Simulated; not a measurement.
# Si4BW: one candidate of a structure search, part 2 of 2

Where does this trial cell of Si4BW go when cell and atoms are let free?

DFT PBE, scalar-relativistic, plane waves, PAW. Earlier steps stand in the parts before.

## (4) Final relaxation

The end of the coarse run is made exact in the group found at a tolerance of 0.06 Å and reduced to its primitive cell.

Contents of input.yaml:

```yaml
crystal:
  lattice:
    - [0.0, 3.4023544425, 3.4023544425]
    - [3.4023544425, 0.0, 3.4023544425]
    - [3.4023544425, 3.4023544425, 0.0]
  atoms:
    - { symbol: Si, position: [0.624376763, 0.624376763, 0.1268697109] }
    - { symbol: Si, position: [0.624376763, 0.1268697109, 0.624376763] }
    - { symbol: Si, position: [0.1268697109, 0.624376763, 0.624376763] }
    - { symbol: Si, position: [0.624376763, 0.624376763, 0.624376763] }
    - { symbol: B, position: [0.25, 0.25, 0.25] }
    - { symbol: W, position: [0.0, 0.0, 0.0] }
basis:
  ecutwfc: 420
kpoints:
  mp_grid: { grid: [10, 10, 10] }
hamiltonian:
  xc: pbe
scf:
  occupations: { method: gaussian, width: 0.1 }
output:
  forces: true
  stress: true
  eigenvalues: true
relax:
  adjacent_minimum: "off"
  f_tol: 0.01
  max_steps: 80
  cell: { stress_tol: 0.05 }
```

Command:

```console
> dft run input.yaml --threads 1 --pin off --max-ram 2560MiB --backend cpu --events-out ev --progress --plain --runs-dir out
```

The log of the run:

```text
Warning: RAYON_NUM_THREADS=1 ignored (pool sized by the plan → 1); use --threads N
Engine: dft, x86_64-unknown-linux-gnu
Pseudopotentials: kind: paw
Pseudopotential: Si, paw, valence charge 4, recommended cutoff 420 eV (normal), Si.paw
Pseudopotential: B, paw, valence charge 3, recommended cutoff 420 eV (normal), B.paw
Pseudopotential: W, paw, valence charge 14, recommended cutoff 420 eV (normal), W.paw
Functional definition: PBE
  parameter kappa = 0.804
  parameter beta = 0.06672455060314922
  exchange = pbe_x(kappa = kappa, mu = beta*pi^2/3)
  correlation = pbe_c(beta = beta)
Crystal: 6 atoms, lattice volume = 78.771 Å³
Basis set: ecut = 420 eV, 1471 PW (Γ), exchange–correlation on 72×72×72 points (8 copies of the dense FFT grid, shifted against one another)
Bands: 23, of which v1, the nominal top of the filled ones, is band 17 counted from 1 (16 counted from 0)
Symmetry: 24 space group operations
Space group: F-43m (ITA 216), of the structure as read, at distance tolerance 4.3e-5 Å
k-points: 47 of 1000 (time reversal used)
Non-local potential: Si, projectors of the file, l = 0: 2, l = 1: 2, l = 2: 2
Non-local potential: B, projectors of the file, l = 0: 2, l = 1: 2, l = 2: 1
Non-local potential: W, projectors of the file, l = 0: 3, l = 1: 2, l = 2: 2, l = 3: 1
PAW form: soft (Blöchl's): semilocal exchange-correlation on the pseudo side does not see the compensation charge
PAW one-centre angular grid: Si, 110 points (default); XC on 64 Gauss nodes
PAW one-centre angular grid: B, 110 points (default); XC on 64 Gauss nodes
PAW one-centre angular grid: W, 590 points (default); XC on 64 Gauss nodes
Initial density: superposition of atomic densities (neutral atoms: chi_scale 0, normalization atom), corrected by the library's trained network
Initial wavefunctions: pseudopotential atomic-orbital guess
Functional: x = pbe(κ = 0.804, μ = 0.2195149727645171), c = pbe(β = 0.06672455060314922)
SCF iter   1: F=—  HF=-13078.507790 eV  |F-HF|=—  |Δ(HF+E_count)|=         —  Δρ=8.54e-3  dr2=1.29e-1  ethr=1.77e-3  ⟨swp⟩=5.8  Hψ=5606  notcnv=0
preconditioner: auto → Kerker (q_TF=auto, 2.360 Å⁻¹)  [metal: Δε(μ)=0.008 eV  Ē_g=7.568 eV  σ=0.100 eV  W_gap=0.04  n_scr=14 (ndim 8)  ℏωp=20.9 eV  f_vac=0.000  D(μ)=2.39/eV (n_scr^D=14)]
SCF iter   2: F=—  HF=-13078.490395 eV  |F-HF|=—  |Δ(HF+E_count)|=   1.74e-2  Δρ=4.64e-3  dr2=3.58e-2  ethr=3.91e-4  ⟨swp⟩=1.0  Hψ=1458  notcnv=0
SCF iter   3: F=—  HF=-13078.484003 eV  |F-HF|=—  |Δ(HF+E_count)|=   6.39e-3  Δρ=5.59e-4  dr2=2.86e-4  ethr=1.08e-4  ⟨swp⟩=2.1  Hψ=1241  notcnv=0
SCF iter   4: F=—  HF=-13078.483982 eV  |F-HF|=—  |Δ(HF+E_count)|=   2.11e-5  Δρ=1.42e-4  dr2=1.37e-5  ethr=8.67e-7  ⟨swp⟩=2.2  Hψ=1561  notcnv=0
SCF iter   5: F=—  HF=-13078.483971 eV  |F-HF|=—  |Δ(HF+E_count)|=   1.13e-5  Δρ=2.37e-5  dr2=3.79e-7  ethr=4.14e-8  ⟨swp⟩=2.3  Hψ=1646  notcnv=0  defer=21
SCF iter   6: F=-13078.483971 eV  HF=-13078.483971 eV  |F-HF|=4.33e-9  |Δ(HF+E_count)|=   4.91e-8  Δρ=3.23e-6  dr2=9.63e-9  ethr=3.03e-10  ⟨swp⟩=8.7  Hψ=5265  notcnv=0
SCF 1 converged in 6 iterations: F = -13078.483971 eV  dr2 = 9.63e-9
relax step   1: F+E_penalty+E_count = -13078.48397053 eV  Δ(F+E_penalty+E_count) = +0.000e0 eV  max|allowed force component| = 1.295e-2 eV/Å  Δτ_max = 0.0000 Å  P = -0.502 GPa  Ω = 78.771 Å³  (6 SCF iters, dr2 threshold 1.00e-7 eV, accepted)
Crystal: 6 atoms, lattice volume = 78.560 Å³
Initial density: handed on by an earlier stage of this run
Initial wavefunctions: those handed on with the density
iter 1 solved again at ethr=3.83e-7 eV; its pass at ethr=3.10e-3 eV (dr2=1.26e-4 eV) is discarded
SCF iter   1: F=—  HF=-13078.484501 eV  |F-HF|=—  |Δ(HF+E_count)|=         —  Δρ=2.55e-4  dr2=1.30e-4  ethr=3.83e-7  ⟨swp⟩=2.0  Hψ=5822  notcnv=0
preconditioner: auto → Kerker (q_TF=auto, 2.361 Å⁻¹)  [metal: Δε(μ)=0.043 eV  Ē_g=7.586 eV  σ=0.100 eV  W_gap=0.24  n_scr=14 (ndim 8)  ℏωp=20.9 eV  f_vac=0.000  D(μ)=2.34/eV (n_scr^D=14)]
SCF iter   2: F=—  HF=-13078.484471 eV  |F-HF|=—  |Δ(HF+E_count)|=   3.08e-5  Δρ=1.40e-4  dr2=3.73e-5  ethr=3.83e-7  ⟨swp⟩=1.0  Hψ=1081  notcnv=0
iter 3 did not close the SCF: its close was put off for the readings that it lacked (scf_convergence_deferred on its scf_iter line)
SCF iter   3: F=-13078.484463 eV  HF=-13078.484463 eV  |F-HF|=1.34e-7  |Δ(HF+E_count)|=   7.88e-6  Δρ=1.59e-5  dr2=2.48e-7  ethr=1.13e-7  ⟨swp⟩=2.4  Hψ=1528  notcnv=0
iter 4 did not close the SCF: its close was put off for the readings that it lacked (scf_convergence_deferred on its scf_iter line)
SCF iter   4: F=-13078.484463 eV  HF=-13078.484463 eV  |F-HF|=1.95e-9  |Δ(HF+E_count)|=   5.51e-8  Δρ=2.62e-6  dr2=5.27e-9  ethr=7.51e-10  ⟨swp⟩=2.0  Hψ=1648  notcnv=0
iter 5 did not close the SCF: its close was put off for the readings that it lacked (scf_convergence_deferred on its scf_iter line)
SCF iter   5: F=-13078.484463 eV  HF=-13078.484463 eV  |F-HF|=1.82e-11  |Δ(HF+E_count)|=  4.75e-10  Δρ=3.55e-7  dr2=9.66e-11  ethr=1.60e-11  ⟨swp⟩=2.5  Hψ=1613  notcnv=0
SCF iter   6: F=-13078.484463 eV  HF=-13078.484463 eV  |F-HF|=3.64e-12  |Δ(HF+E_count)|=  9.09e-12  Δρ=4.71e-8  dr2=1.77e-12  ethr=1.00e-12  ⟨swp⟩=1.0  Hψ=2363  notcnv=0
SCF 2 converged in 6 iterations: F = -13078.484463 eV  dr2 = 1.77e-12
relax step   2: F+E_penalty+E_count = -13078.48446265 eV  Δ(F+E_penalty+E_count) = -4.921e-4 eV  max|allowed force component| = 7.765e-3 eV/Å  Δτ_max = 0.0003 Å  P = -0.106 GPa  Ω = 78.560 Å³  energy of the carried Pulay correction = +7.008e-5 eV  (6 SCF iters, dr2 threshold 6.00e-7 eV, accepted)
Crystal: 6 atoms, lattice volume = 78.501 Å³
iter 1 solved again at ethr=4.76e-8 eV; its pass at ethr=3.10e-3 eV (dr2=1.57e-5 eV) is discarded
SCF iter   1: F=—  HF=-13078.484526 eV  |F-HF|=—  |Δ(HF+E_count)|=         —  Δρ=8.86e-5  dr2=1.65e-5  ethr=4.76e-8  ⟨swp⟩=2.3  Hψ=5784  notcnv=0
preconditioner: auto → Kerker (q_TF=auto, 2.361 Å⁻¹)  [metal: Δε(μ)=0.045 eV  Ē_g=7.590 eV  σ=0.100 eV  W_gap=0.24  n_scr=14 (ndim 8)  ℏωp=21.0 eV  f_vac=0.000  D(μ)=2.34/eV (n_scr^D=14)]
SCF iter   2: F=—  HF=-13078.484511 eV  |F-HF|=—  |Δ(HF+E_count)|=   1.48e-5  Δρ=4.82e-5  dr2=4.71e-6  ethr=4.76e-8  ⟨swp⟩=1.0  Hψ=1081  notcnv=0
iter 3 did not close the SCF: its close was put off for the readings that it lacked (scf_convergence_deferred on its scf_iter line)
SCF iter   3: F=-13078.484510 eV  HF=-13078.484510 eV  |F-HF|=1.47e-8  |Δ(HF+E_count)|=   1.10e-6  Δρ=5.04e-6  dr2=2.60e-8  ethr=1.43e-8  ⟨swp⟩=2.5  Hψ=1510  notcnv=0
iter 4 did not close the SCF: its close was put off for the readings that it lacked (scf_convergence_deferred on its scf_iter line)
SCF iter   4: F=-13078.484510 eV  HF=-13078.484510 eV  |F-HF|=3.42e-10  |Δ(HF+E_count)|=   3.53e-9  Δρ=1.06e-6  dr2=8.78e-10  ethr=7.88e-11  ⟨swp⟩=2.1  Hψ=1654  notcnv=0
iter 5 did not close the SCF: its close was put off for the readings that it lacked (scf_convergence_deferred on its scf_iter line)
SCF iter   5: F=-13078.484510 eV  HF=-13078.484510 eV  |F-HF|=3.64e-12  |Δ(HF+E_count)|=  1.29e-10  Δρ=1.28e-7  dr2=1.42e-11  ethr=2.66e-12  ⟨swp⟩=2.4  Hψ=1608  notcnv=0
SCF iter   6: F=-13078.484510 eV  HF=-13078.484510 eV  |F-HF|=0.00e0  |Δ(HF+E_count)|=  3.64e-12  Δρ=2.11e-8  dr2=3.11e-13  ethr=1.00e-12  ⟨swp⟩=1.0  Hψ=2352  notcnv=0
SCF 3 converged in 6 iterations: F = -13078.484510 eV  dr2 = 3.11e-13
relax step   3: F+E_penalty+E_count = -13078.48450983 eV  Δ(F+E_penalty+E_count) = -4.718e-5 eV  max|allowed force component| = 9.626e-4 eV/Å  Δτ_max = 0.0003 Å  P = +0.002 GPa  Ω = 78.501 Å³  energy of the carried Pulay correction = +8.940e-5 eV  (6 SCF iters, dr2 threshold 2.83e-8 eV, accepted)
Initial wavefunctions: pseudopotential atomic-orbital guess (no wavefunctions were taken with the density)
iter 1 solved again at ethr=6.96e-7 eV; its pass at ethr=3.10e-3 eV (dr2=2.30e-4 eV) is discarded
SCF iter   1: F=—  HF=-13078.484458 eV  |F-HF|=—  |Δ(HF+E_count)|=         —  Δρ=3.66e-6  dr2=2.43e-9  ethr=6.96e-7  ⟨swp⟩=2.7  Hψ=8051  notcnv=0
eigensolver tolerance schedule: the retry pair's looser diagonalisation over-reported the residual by 94350.97 of it (diagonalisation noise at an unbounded share of the residual, at the tolerance the schedule requests for it); recorded, not acted on — ethr = c·dr2/N_el stays at c = 1.0e-1
preconditioner: auto → Kerker (q_TF=auto, 2.361 Å⁻¹)  [metal: Δε(μ)=0.045 eV  Ē_g=7.589 eV  σ=0.100 eV  W_gap=0.25  n_scr=14 (ndim 8)  ℏωp=21.0 eV  f_vac=0.000  D(μ)=2.34/eV (n_scr^D=14)]
SCF iter   2: F=—  HF=-13078.484443 eV  |F-HF|=—  |Δ(HF+E_count)|=   1.50e-5  Δρ=1.87e-6  dr2=5.25e-10  ethr=7.38e-12  ⟨swp⟩=4.0  Hψ=2839  notcnv=0
SCF iter   3: F=—  HF=-13078.484443 eV  |F-HF|=—  |Δ(HF+E_count)|=  6.91e-10  Δρ=8.71e-7  dr2=9.62e-11  ethr=1.59e-12  ⟨swp⟩=2.3  Hψ=1478  notcnv=0
iter 4 did not close the SCF: its close was put off for the readings that it lacked (scf_convergence_deferred on its scf_iter line)
SCF iter   4: F=-13078.484443 eV  HF=-13078.484443 eV  |F-HF|=3.64e-12  |Δ(HF+E_count)|=  2.09e-10  Δρ=5.46e-8  dr2=2.55e-12  ethr=1.00e-12  ⟨swp⟩=1.8  Hψ=1413  notcnv=0
iter 5 did not close the SCF: its close was put off for the readings that it lacked (scf_convergence_deferred on its scf_iter line)
SCF iter   5: F=-13078.484443 eV  HF=-13078.484443 eV  |F-HF|=3.64e-12  |Δ(HF+E_count)|=  7.28e-12  Δρ=1.28e-8  dr2=2.52e-13  ethr=1.00e-12  ⟨swp⟩=1.0  Hψ=1081  notcnv=0
iter 6 did not close the SCF: its close was put off for the readings that it lacked (scf_convergence_deferred on its scf_iter line)
SCF iter   6: F=-13078.484443 eV  HF=-13078.484443 eV  |F-HF|=5.46e-12  |Δ(HF+E_count)|=  1.82e-12  Δρ=5.11e-9  dr2=2.81e-14  ethr=1.00e-12  ⟨swp⟩=1.0  Hψ=1081  notcnv=0
iter 7 did not close the SCF: its close was put off for the readings that it lacked (scf_convergence_deferred on its scf_iter line)
SCF iter   7: F=-13078.484443 eV  HF=-13078.484443 eV  |F-HF|=1.09e-11  |Δ(HF+E_count)|=  5.46e-12  Δρ=1.91e-9  dr2=3.37e-15  ethr=1.00e-12  ⟨swp⟩=1.0  Hψ=1081  notcnv=0
SCF iter   8: F=-13078.484443 eV  HF=-13078.484443 eV  |F-HF|=3.64e-12  |Δ(HF+E_count)|=    0.00e0  Δρ=8.90e-10  dr2=7.55e-16  ethr=1.00e-12  ⟨swp⟩=1.0  Hψ=2350  notcnv=0
SCF 4 converged in 8 iterations: F = -13078.484443 eV  dr2 = 7.55e-16
relax step   4: F+E_penalty+E_count = -13078.48444347 eV  Δ(F+E_penalty+E_count) = +6.636e-5 eV  max|allowed force component| = 9.615e-4 eV/Å  Δτ_max = 0.0000 Å  P = +0.001 GPa  Ω = 78.501 Å³  stress off target by 7.84e-4 GPa  SCF on the basis re-selected at this cell (its energy is not comparable with the rows above)  (8 SCF iters)
basis re-selected at this cell: Δ(F+E_penalty+E_count) = +6.636e-5 eV, ΔP = -0.001 GPa vs the last step (what re-selecting the basis moved, of the pressure what is left beyond the Pulay correction that the steps carried, after the strain that the cell walked since its last selection, with what the two solves' SCF thresholds leave and, on support functions, any second-order correction that the steps lacked; it is no measure of the basis error at this ecutwfc). This SCF's stress stands 7.84e-4 GPa from its target on what of the cell is left free (relax.cell.stress_tol is 5.00e-2 GPa) and its largest allowed force component is 9.61e-4 eV/Å (relax.f_tol is 1.00e-2 eV/Å): within both
SCF converged after 8 iterations
Free energy (F): -13078.484443 eV
Harris-Foulkes:  -13078.484443 eV  (|F-HF|=3.64e-12)
Internal energy: -13078.472739 eV  (E = F + TS)
E sigma→0 (E₀):  -13078.478591 eV
Entropy (-TS):   -0.011704 eV (-1.951 meV/atom)
Fermi energy:    13.753362 eV
--- Per-component energies (eV) ---
  E_band       = -71.895201
  E_kinetic    = 663.738413
  E_local      = -1087.658647  (includes V_loc(G=0)·N_el)
  E_nonlocal   = 116.757952
  E_hartree    = 420.492141
  E_xc         = -523.515829
  E_vxc        = -469.014365  (∫ρ·V_xc dr)
  E_paw        = -10690.976104  (= ΣΔE_a)
  E_vpaw       = -136.702805  (= ΣTr[D̂ρ^β])
  E_aug_tail   = -0.000031  (compensation charges beyond the density's cutoff)
  E_ewald      = -1977.310635
  E_smearing   = -0.011704  (= −TS)
  E_closure    = -0.000000  (closes the sum)
  Σ components = -13078.484443   (vs F -13078.484443, Δ=0.00e0)
--- Forces (eV/Å), atoms counted from 1 ---
  atom   1  Si     0.00096148     0.00096148    -0.00096148
  atom   2  Si     0.00096148    -0.00096148     0.00096148
  atom   3  Si    -0.00096148     0.00096148     0.00096148
  atom   4  Si    -0.00096148    -0.00096148    -0.00096148
  atom   5  B      0.00000000     0.00000000    -0.00000000
  atom   6  W      0.00000000    -0.00000000    -0.00000000
  max |Σ_I F_I| component: 5.06e-17 eV/Å
--- Stress (GPa, compression-positive) ---
        0.000784       0.000000       0.000000
        0.000000       0.000784      -0.000000
        0.000000      -0.000000       0.000784
  P = ⅓ Tr σ = 0.0008 GPa (0.008 kbar)
--- Band table (eV; the first three rows and the last of 47) ---
  k-point 0: bands = ["-60.9613", "-25.1823", "-25.1823", "-25.1823", "-1.3782", "5.3407", "7.0937", "7.0937", "7.0937", "8.4367", "8.4367", "8.4367", "8.5004", "9.2190", "9.2190", "13.0735", "13.0735", "13.0735", "15.3551", "15.8659", "15.8659", "15.8659", "17.2576"]
  k-point 1: bands = ["-60.9613", "-25.1827", "-25.1824", "-25.1824", "-1.2890", "4.9636", "6.6954", "7.0125", "7.0125", "8.2846", "8.2846", "8.4163", "9.5240", "9.5802", "9.5802", "12.4947", "13.0349", "13.0349", "15.6034", "15.8723", "15.8723", "16.4585", "17.3017"]
  k-point 2: bands = ["-60.9613", "-25.1837", "-25.1825", "-25.1825", "-1.0265", "4.0930", "6.1779", "6.7867", "6.7867", "8.2186", "8.2186", "9.0517", "10.1997", "10.1997", "10.5843", "12.0497", "12.9739", "12.9739", "15.6546", "15.8795", "15.8795", "17.4674", "17.4674"]
  k-point 46: bands = ["-60.9613", "-25.1854", "-25.1846", "-25.1839", "1.2760", "1.3433", "4.2119", "4.4732", "7.6393", "8.5313", "9.0515", "9.6213", "11.3637", "11.7255", "12.6784", "13.1519", "14.2433", "14.6459", "14.7914", "15.2866", "16.7282", "16.7671", "16.9397"]
--- Relaxed structure (3 steps of the walk, 3 accepted, 1 SCFs on fresh bases) ---
  F+E_penalty+E_count = -13078.48444347 eV   max|allowed force component| = 9.615e-4 eV/Å   (the final SCF, on the basis selected at the relaxed cell)
  cell:  # Å, volume = 78.5015 Å³
    - [-1.6559959106910668e-34, 3.3984634289109303, 3.3984634289109303]
    - [3.3984634289109303, 1.6559959106910663e-34, 3.3984634289109303]
    - [3.3984634289109303, 3.3984634289109303, -6.878752244409046e-34]
  atoms:
    - { symbol: Si, position: [0.624329084398809, 0.624329084398809, 0.1270127468035731] }
    - { symbol: Si, position: [0.624329084398809, 0.1270127468035731, 0.624329084398809] }
    - { symbol: Si, position: [0.1270127468035731, 0.624329084398809, 0.624329084398809] }
    - { symbol: Si, position: [0.624329084398809, 0.624329084398809, 0.624329084398809] }
    - { symbol: B, position: [0.25, 0.25, 0.25] }
    - { symbol: W, position: [-9.25385017591159e-18, -9.25385017591159e-18, -9.24986689686612e-18] }
```

Run time: 64 s. Hardware: 1 thread of AMD EPYC (Zen 3), shared host; peak memory 0.41 GiB.

Step by step:

| step | E - E(step 1) (eV/cell) | largest force component (eV/Å) | pressure (GPa) | volume (Å³) |
| --- | --- | --- | --- | --- |
| 1 | 0.0000 | 0.0130 | -0.50 | 78.77 |
| 2 | -0.0005 | 0.0078 | -0.11 | 78.56 |
| 3 | -0.0005 | 0.0010 | 0.00 | 78.50 |
| 4 | -0.0005 | 0.0010 | 0.00 | 78.50 |

Step 1 is the start. Step 4 repeats the geometry before it on a plane-wave basis chosen anew for that cell, so its energy need not be comparable with the rows above.

Lengths and angles in the start's conventional setting:

|  | before | after | change |
| --- | --- | --- | --- |
| a (Å) | 6.805 | 6.797 | -0.1 % |
| b (Å) | 6.805 | 6.797 | -0.1 % |
| c (Å) | 6.805 | 6.797 | -0.1 % |
| volume (Å³/atom) | 13.13 | 13.08 | -0.3 % |
| shortest distance (Å) | 2.394 | 2.390 | -0.2 % |
| space group (0.01 Å) | F-43m | F-43m | same |

The run keeps the 24 symmetry operations of the start, so it could not have lowered the symmetry.

## (5) A run with other settings

Edit input.yaml of step 4 so:

```diff
@@ -20,6 +20,7 @@
   occupations: { method: gaussian, width: 0.1 }
+  max_iter: 2.5
 output:
   forces: true
+  eigenvalues: true
   stress: true
-  eigenvalues: true
 relax:
```

Command:

```console
> dft run input.yaml --threads 1 --pin off --max-ram 2560MiB --backend cpu --events-out ev --progress --plain --runs-dir out
```

The log of the run:

```text
Error: YAML parse error: error: line 21 column 13: invalid u64
  --> <input>:21:13
   |
19 | scf:
20 |   occupations: { method: gaussian, width: 0.1 }
21 |   max_iter: 2.5
   |             ^ invalid u64
22 | output:
23 |   forces: true
   |
```

It took 0.08 s on 1 thread of AMD EPYC (Zen 3), shared host; peak memory 0.027 GiB.

## (6) What went wrong

The run ended at the input check. The line that matters: «line 21 column 13: invalid u64»

The suspect setting: scf.max_iter is 2.5. A value is not one that its key takes.

Fix: delete scf.max_iter (the default then holds).

## (7) Outcome

What follows sums up all 2 parts. Changes of volume or cell count from the first structure of part 1.

| quantity | value |
| --- | --- |
| symmetry at the end (tolerance 0.05 Å) | space group F-43m (No. 216) |
| conventional cell | a = 6.797 Å, b = 6.797 Å, c = 6.797 Å, α = 90.00°, β = 90.00°, γ = 90.00° |
| volume | 13.08 Å³/atom |
| energy over the elements | +0.92 eV/atom |
| gap on the mesh | none (metal) |

In words: The space group F-43m (No. 216) is kept, and the volume per atom shrinks by 13.4 % from the first guess. With a positive formation energy it can't be a ground state. No finished test with a distortion of lower symmetry is shown, so the end may be a saddle point. The runs treat W without spin-orbit coupling.
